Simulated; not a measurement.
# C₅H₉Br: a spread of methods and bases

Aim: run C₅H₉Br under a spread of inputs, and see what each costs and gives.

The runs use an electronic-structure code, Gaussian basis; the settings change from run to run.

## Step 1: The molecule

The geometry comes from an earlier relaxation with PBE0-D4 in a triple-zeta def2 set; it is a stationary point, not always the lowest conformer.

SMILES `BrC1CCCC1`, 15 atoms, charge 0, spin multiplicity 1.

Atoms are counted from 1 here; the program's logs count them from 0.

Bond lengths: Br1–C2 1.947 Å, C2–C3 1.516 Å, C2–C6 1.516 Å, C2–H7 1.091 Å, C3–C4 1.534 Å, C3–H8 1.091 Å, C3–H9 1.093 Å, C4–C5 1.549 Å, C4–H10 1.091 Å, C4–H11 1.092 Å, C5–C6 1.534 Å, C5–H12 1.091 Å, C5–H13 1.092 Å, C6–H14 1.091 Å, C6–H15 1.093 Å. Angles: Br1–C2–C3 113.3°, Br1–C2–C6 113.3°, Br1–C2–H7 104.4°, C3–C2–C6 103.9°, C3–C2–H7 111.1°, C6–C2–H7 111.1°, C2–C3–C4 102.9°, C2–C3–H8 113.0°, C2–C3–H9 108.8°, C4–C3–H8 113.7°, C4–C3–H9 110.8°, H8–C3–H9 107.7°, C3–C4–C5 105.8°, C3–C4–H10 111.4°, C3–C4–H11 110.4°, C5–C4–H10 112.3°, C5–C4–H11 110.3°, H10–C4–H11 106.7° and more.

## Step 2: r2SCAN0/ANO-RCC-VTZP

This run has the search for lower states set to full.

Contents of in.yaml:

```yaml
crystal:
  periodic: [false, false, false]
  atoms:
    - {symbol: Br, position_ang: [-2.681604, -1.358186, 0.337342]}
    - {symbol: C, position_ang: [-0.988571, -0.619485, -0.278597]}
    - {symbol: C, position_ang: [0.208619, -1.146040, 0.488234]}
    - {symbol: C, position_ang: [1.321100, -0.162975, 0.101401]}
    - {symbol: C, position_ang: [0.604916, 1.155613, -0.284701]}
    - {symbol: C, position_ang: [-0.895125, 0.884372, -0.110145]}
    - {symbol: H, position_ang: [-0.936358, -0.901509, -1.331475]}
    - {symbol: H, position_ang: [0.440844, -2.185446, 0.253787]}
    - {symbol: H, position_ang: [-0.006102, -1.087354, 1.558742]}
    - {symbol: H, position_ang: [2.030535, -0.024310, 0.918531]}
    - {symbol: H, position_ang: [1.890925, -0.547363, -0.747269]}
    - {symbol: H, position_ang: [0.930003, 1.997369, 0.328486]}
    - {symbol: H, position_ang: [0.826819, 1.418168, -1.321266]}
    - {symbol: H, position_ang: [-1.524334, 1.431338, -0.813122]}
    - {symbol: H, position_ang: [-1.221667, 1.145806, 0.900061]}
basis:
  gaussian: {orbitals: ANO-RCC-VTZP}
hamiltonian: {xc: {name: r2SCAN0}}
scf: {lower_state_search: full}
```

Command:

```bash
$ dft run in.yaml --threads 2 --pin off --events-out ev --progress --plain --max-ram 32768MiB --backend cuda --devices 0, --max-vram 18GiB
```

What it wrote:

```text
Functional definition: r2SCAN0
  name "r2SCAN0"
  cite "Bursch, Neugebauer, Ehlert & Grimme, J. Chem. Phys. 156, 134105 (2022) doi:10.1063/5.0086040"
  cite "Furness, Kaplan, Ning, Perdew & Sun, J. Phys. Chem. Lett. 11, 8208 (2020) doi:10.1021/acs.jpclett.0c02405"
  cite "Furness, Kaplan, Ning, Perdew & Sun, J. Phys. Chem. Lett. 11, 9248 (2020) doi:10.1021/acs.jpclett.0c03077"
  parent r2scan
  parameter a = 0.25
  parameter k0 = 0.174
  parameter k1 = 0.065
  parameter a1 = 4.9479
  exchange = (1 - a)*r2scan_x(k0 = k0, k1 = k1, a1 = a1) + a*exact_x
  correlation = r2scan_c
2124 factors; their error is unknown
mean field evaluation 1: about -76241.7867 eV, gradient 6.5e1 eV
mean field evaluation 2: about -76232.7570 eV, gradient 8.9e1 eV
mean field evaluation 4: about -76252.0275 eV, gradient 4.2e0 eV
mean field evaluation 8: about -76252.0741 eV, gradient 4.9e-2 eV
mean field evaluation 16: about -76252.2067 eV, gradient 2.8e-5 eV
mean field -76252.20669967 eV, -2802.2169106107 hartree, gradient 2.8e-5 eV, S^2 0.000000; 0 other end points of the search recorded, 0 dependent functions left out
reference -76252.20671542 eV, -2802.2169111895 hartree; 37, 37 occupied and 282, 282 virtual orbitals, 2124 factors
Total energy: -76252.20671542 eV, -2802.2169111895 hartree
Relativity: scalar
```

Run time: 8 s. Hardware: 1 × H100 (card shared with other runs) with 2 threads of AMD EPYC 7R13, shared host; peak host memory 1.1 GiB.

## Step 3: r2SCAN/6-31G

This run has multiplicity 3, atoms shaken by 0.15 Å, a point charge of 1.00 e beside it, the search for lower states set to off.

Contents of in.yaml:

```yaml
crystal:
  periodic: [false, false, false]
  atoms:
    - {symbol: Br, position_ang: [-2.423738, -1.451933, 0.209469]}
    - {symbol: C, position_ang: [-0.984378, -0.726139, -0.304076]}
    - {symbol: C, position_ang: [0.048980, -0.863842, 0.593729]}
    - {symbol: C, position_ang: [1.111612, -0.353228, 0.052876]}
    - {symbol: C, position_ang: [0.588673, 1.045687, -0.376275]}
    - {symbol: C, position_ang: [-0.741326, 0.878862, -0.086486]}
    - {symbol: H, position_ang: [-0.778659, -0.630487, -1.251498]}
    - {symbol: H, position_ang: [0.565835, -2.194091, 0.026135]}
    - {symbol: H, position_ang: [-0.349745, -0.950317, 1.490237]}
    - {symbol: H, position_ang: [2.046173, -0.046648, 1.067554]}
    - {symbol: H, position_ang: [1.925243, -0.511805, -0.809046]}
    - {symbol: H, position_ang: [0.912157, 1.733874, 0.530653]}
    - {symbol: H, position_ang: [0.679453, 1.419914, -1.452109]}
    - {symbol: H, position_ang: [-1.521939, 1.436111, -0.559871]}
    - {symbol: H, position_ang: [-1.227145, 1.138853, 0.840711]}
basis:
  gaussian: {orbitals: 6-31G, point_charges: [{charge: 1.00, position_ang: [6.258, -0.948, 0.789]}]}
magnetization: {spin_polarized: true, initial_magnetization: 2}
hamiltonian: {xc: {name: r2SCAN}}
scf: {lower_state_search: off}
output: {forces: true}
```

Command:

```bash
$ dft run in.yaml --threads 2 --pin off --events-out ev --progress --plain --max-ram 32768MiB --backend cpu
```

What it wrote (excerpt; [...] marks lines left out):

```text
Functional definition: r2SCAN
  name "r2SCAN"
  cite "Furness, Kaplan, Ning, Perdew & Sun, J. Phys. Chem. Lett. 11, 8208 (2020) doi:10.1021/acs.jpclett.0c02405"
  cite "Furness, Kaplan, Ning, Perdew & Sun, J. Phys. Chem. Lett. 11, 9248 (2020) doi:10.1021/acs.jpclett.0c03077"
  parent r2scan
[...]
1182 factors; integrals over basis functions are off by at most 2.1e-4 eV
[...]
mean field -75349.39529556 eV, -2769.0392034572 hartree, gradient 1.3e-6 eV, S^2 2.006162; 0 other end points of the search recorded, 0 dependent functions left out
[...]
reference -75349.39530516 eV, -2769.0392038102 hartree; 38, 36 occupied and 54, 56 virtual orbitals, 1182 factors
Total energy: -75349.39530516 eV, -2769.0392038102 hartree
Atom 0 at    -2.423738    -1.451933     0.209469 Å, force    -7.801700    -3.399819     1.654085 eV/Å
[...]
Atom 7 at     0.565835    -2.194091     0.026135 Å, force     1.137443    -3.768148    -1.708217 eV/Å
Atom 8 at    -0.349745    -0.950317     1.490237 Å, force    -0.134520    -0.992907     4.964539 eV/Å
Atom 9 at     2.046173    -0.046648     1.067554 Å, force    -2.230762    -1.110342    -2.655993 eV/Å
Atom 10 at     1.925243    -0.511805    -0.809046 Å, force    -1.760421    -1.828587     1.250630 eV/Å
Atom 11 at     0.912157     1.733874     0.530653 Å, force     0.488744    -0.316830    -2.806436 eV/Å
Atom 12 at     0.679453     1.419914    -1.452109 Å, force     0.971429    -0.317841     1.385547 eV/Å
Atom 13 at    -1.521939     1.436111    -0.559871 Å, force    -0.368613     0.616127    -2.377472 eV/Å
Atom 14 at    -1.227145     1.138853     0.840711 Å, force     1.042618    -0.181960     1.901129 eV/Å
Dipole moment:    -0.227033     0.547276    -0.054491 e Å
Checks for a lower state left out: stability, starts, cluster_reference, orbital_swaps, neighbouring_geometries, increment
```

It took 5.5 s on 2 threads of AMD EPYC 7R13, shared host.

Largest force 14.824 eV/Å, dipole 2.86 D, ⟨S²⟩ 2.006.

## Step 4: B2PLYP/x2c-TZVPPall

This run has atoms shaken by 0.08 Å, density fitting with cc-pVTZ-jkfit, the search for lower states set to light.

Contents of in.yaml:

```yaml
crystal:
  periodic: [false, false, false]
  atoms:
    - {symbol: Br, position_ang: [-2.745487, -1.299657, 0.214740]}
    - {symbol: C, position_ang: [-0.959762, -0.723878, -0.358160]}
    - {symbol: C, position_ang: [0.329993, -0.988519, 0.422031]}
    - {symbol: C, position_ang: [1.443944, -0.142796, 0.138932]}
    - {symbol: C, position_ang: [0.655575, 1.241963, -0.262368]}
    - {symbol: C, position_ang: [-0.846146, 0.884153, -0.224269]}
    - {symbol: H, position_ang: [-0.961279, -0.914899, -1.285170]}
    - {symbol: H, position_ang: [0.537747, -2.219861, 0.331411]}
    - {symbol: H, position_ang: [-0.141027, -1.126872, 1.595086]}
    - {symbol: H, position_ang: [2.017688, -0.103412, 0.863209]}
    - {symbol: H, position_ang: [1.848159, -0.543036, -0.708641]}
    - {symbol: H, position_ang: [0.851810, 1.993628, 0.415603]}
    - {symbol: H, position_ang: [0.881029, 1.516317, -1.180717]}
    - {symbol: H, position_ang: [-1.582211, 1.326217, -0.909795]}
    - {symbol: H, position_ang: [-1.269215, 1.139517, 0.761655]}
basis:
  gaussian: {orbitals: x2c-TZVPPall, fitting: {mean_field: cc-pVTZ-jkfit}}
hamiltonian: {xc: {name: B2PLYP}}
scf: {lower_state_search: light}
output: {forces: true}
```

Command:

```bash
$ dft run in.yaml --threads 2 --pin off --events-out ev --progress --plain --max-ram 32768MiB --backend cuda --devices 0, --max-vram 18GiB
```

What it wrote (excerpt; [...] marks lines left out):

```text
Functional definition: B2PLYP
  name "B2PLYP"
  cite "Grimme, J. Chem. Phys. 124, 034108 (2006) doi:10.1063/1.2148954"
  cite "Becke, Phys. Rev. A 38, 3098 (1988) doi:10.1103/PhysRevA.38.3098"
  cite "Lee, Yang & Parr, Phys. Rev. B 37, 785 (1988) doi:10.1103/PhysRevB.37.785"
[...]
872 factors; integrals over basis functions are off by at most 7.2e-1 eV
[...]
mean field -76227.18826787 eV, -2801.2975002001 hartree, gradient 2.9e-6 eV, S^2 0.000000; 0 other end points of the search recorded, 0 dependent functions left out
14 core orbitals not correlated: weight in the atoms' cores, before any rotation towards them, 1.000 or more for the frozen orbitals, at most 0.000 for the correlated occupied ones
reference -76227.18845135 eV, -2801.2975069431 hartree; 23, 23 occupied and 292, 292 virtual orbitals, 872 factors
second order -37.52215650 eV of doubles, -0.00000000 eV of singles
[...]
Atom 5 at    -0.846146     0.884153    -0.224269 Å, force    -1.531846    -1.028903     0.749858 eV/Å
Atom 6 at    -0.961279    -0.914899    -1.285170 Å, force     0.252611    -1.942240    -6.900216 eV/Å
Atom 7 at     0.537747    -2.219861     0.331411 Å, force     0.034757     3.030404    -0.088483 eV/Å
Atom 8 at    -0.141027    -1.126872     1.595086 Å, force     1.765591     1.218333    -2.768210 eV/Å
Atom 9 at     2.017688    -0.103412     0.863209 Å, force     5.752924     0.832441     6.617752 eV/Å
Atom 10 at     1.848159    -0.543036    -0.708641 Å, force     1.755724    -0.578981    -2.182897 eV/Å
Atom 11 at     0.851810     1.993628     0.415603 Å, force     0.550848     1.615840     1.324063 eV/Å
Atom 12 at     0.881029     1.516317    -1.180717 Å, force     1.512874     1.378451    -4.208937 eV/Å
Atom 13 at    -1.582211     1.326217    -0.909795 Å, force     0.848489     0.293075    -0.273311 eV/Å
Atom 14 at    -1.269215     1.139517     0.761655 Å, force     0.294727    -0.221479    -0.217465 eV/Å
Dipole moment:     0.417129     0.212058    -0.122503 e Å
```

Run time: 9.5 s. Hardware: 1 × H100 (card shared with other runs) with 2 threads of AMD EPYC 7R13, shared host; peak host memory 1.4 GiB.

Largest force 10.833 eV/Å, dipole 2.32 D.

## Step 5: SPW92/def2-mTZVP

This run has charge -1, multiplicity 2, density fitting with cc-pVTZ-jkfit, a point charge of -1.00 e beside it.

Contents of in.yaml:

```yaml
crystal:
  periodic: [false, false, false]
  atoms:
    - {symbol: Br, position_ang: [-2.681604, -1.358186, 0.337342]}
    - {symbol: C, position_ang: [-0.988571, -0.619485, -0.278597]}
    - {symbol: C, position_ang: [0.208619, -1.146040, 0.488234]}
    - {symbol: C, position_ang: [1.321100, -0.162975, 0.101401]}
    - {symbol: C, position_ang: [0.604916, 1.155613, -0.284701]}
    - {symbol: C, position_ang: [-0.895125, 0.884372, -0.110145]}
    - {symbol: H, position_ang: [-0.936358, -0.901509, -1.331475]}
    - {symbol: H, position_ang: [0.440844, -2.185446, 0.253787]}
    - {symbol: H, position_ang: [-0.006102, -1.087354, 1.558742]}
    - {symbol: H, position_ang: [2.030535, -0.024310, 0.918531]}
    - {symbol: H, position_ang: [1.890925, -0.547363, -0.747269]}
    - {symbol: H, position_ang: [0.930003, 1.997369, 0.328486]}
    - {symbol: H, position_ang: [0.826819, 1.418168, -1.321266]}
    - {symbol: H, position_ang: [-1.524334, 1.431338, -0.813122]}
    - {symbol: H, position_ang: [-1.221667, 1.145806, 0.900061]}
basis:
  gaussian: {orbitals: def2-mTZVP, fitting: {mean_field: cc-pVTZ-jkfit}, point_charges: [{charge: -1.00, position_ang: [5.759, 0.105, 0.332]}]}
total_charge: -1
magnetization: {spin_polarized: true, initial_magnetization: 1}
hamiltonian: {xc: {name: SPW92}}
```

Command:

```bash
$ dft run in.yaml --threads 2 --pin off --events-out ev --progress --plain --max-ram 32768MiB --backend cpu
```

What it wrote:

```text
Functional definition: SPW92
  name "SPW92"
  cite "Dirac, Proc. Camb. Phil. Soc. 26, 376 (1930) doi:10.1017/S0305004100016108"
  cite "Slater, Phys. Rev. 81, 385 (1951) doi:10.1103/PhysRev.81.385"
  cite "Perdew & Wang, Phys. Rev. B 45, 13244 (1992) doi:10.1103/PhysRevB.45.13244"
  exchange = slater_x
  correlation = pw_c
872 factors; integrals over basis functions are off by at most 1.1e-1 eV
mean field evaluation 1: about -75216.6833 eV, gradient 5.1e1 eV
mean field evaluation 2: about -75173.0364 eV, gradient 1.0e2 eV
mean field evaluation 4: about -75228.1585 eV, gradient 1.5e1 eV
mean field evaluation 8: about -75229.4955 eV, gradient 4.0e-1 eV
mean field evaluation 16: about -75229.5034 eV, gradient 7.8e-4 eV
mean field evaluation 32: about -75229.3857 eV, gradient 2.0e0 eV
mean field -75229.50340894 eV, -2764.6332578898 hartree, gradient 1.1e-5 eV, S^2 0.750577; 5 other end points of the search recorded, 0 dependent functions left out
reference -75229.50345065 eV, -2764.6332594225 hartree; 38, 37 occupied and 120, 121 virtual orbitals, 872 factors
Total energy: -75229.50345065 eV, -2764.6332594225 hartree
```

Wall time 4.1 s (2 threads of AMD EPYC 7R13, shared host).

⟨S²⟩ 0.751.

(Part 1 of 2 ends here.)
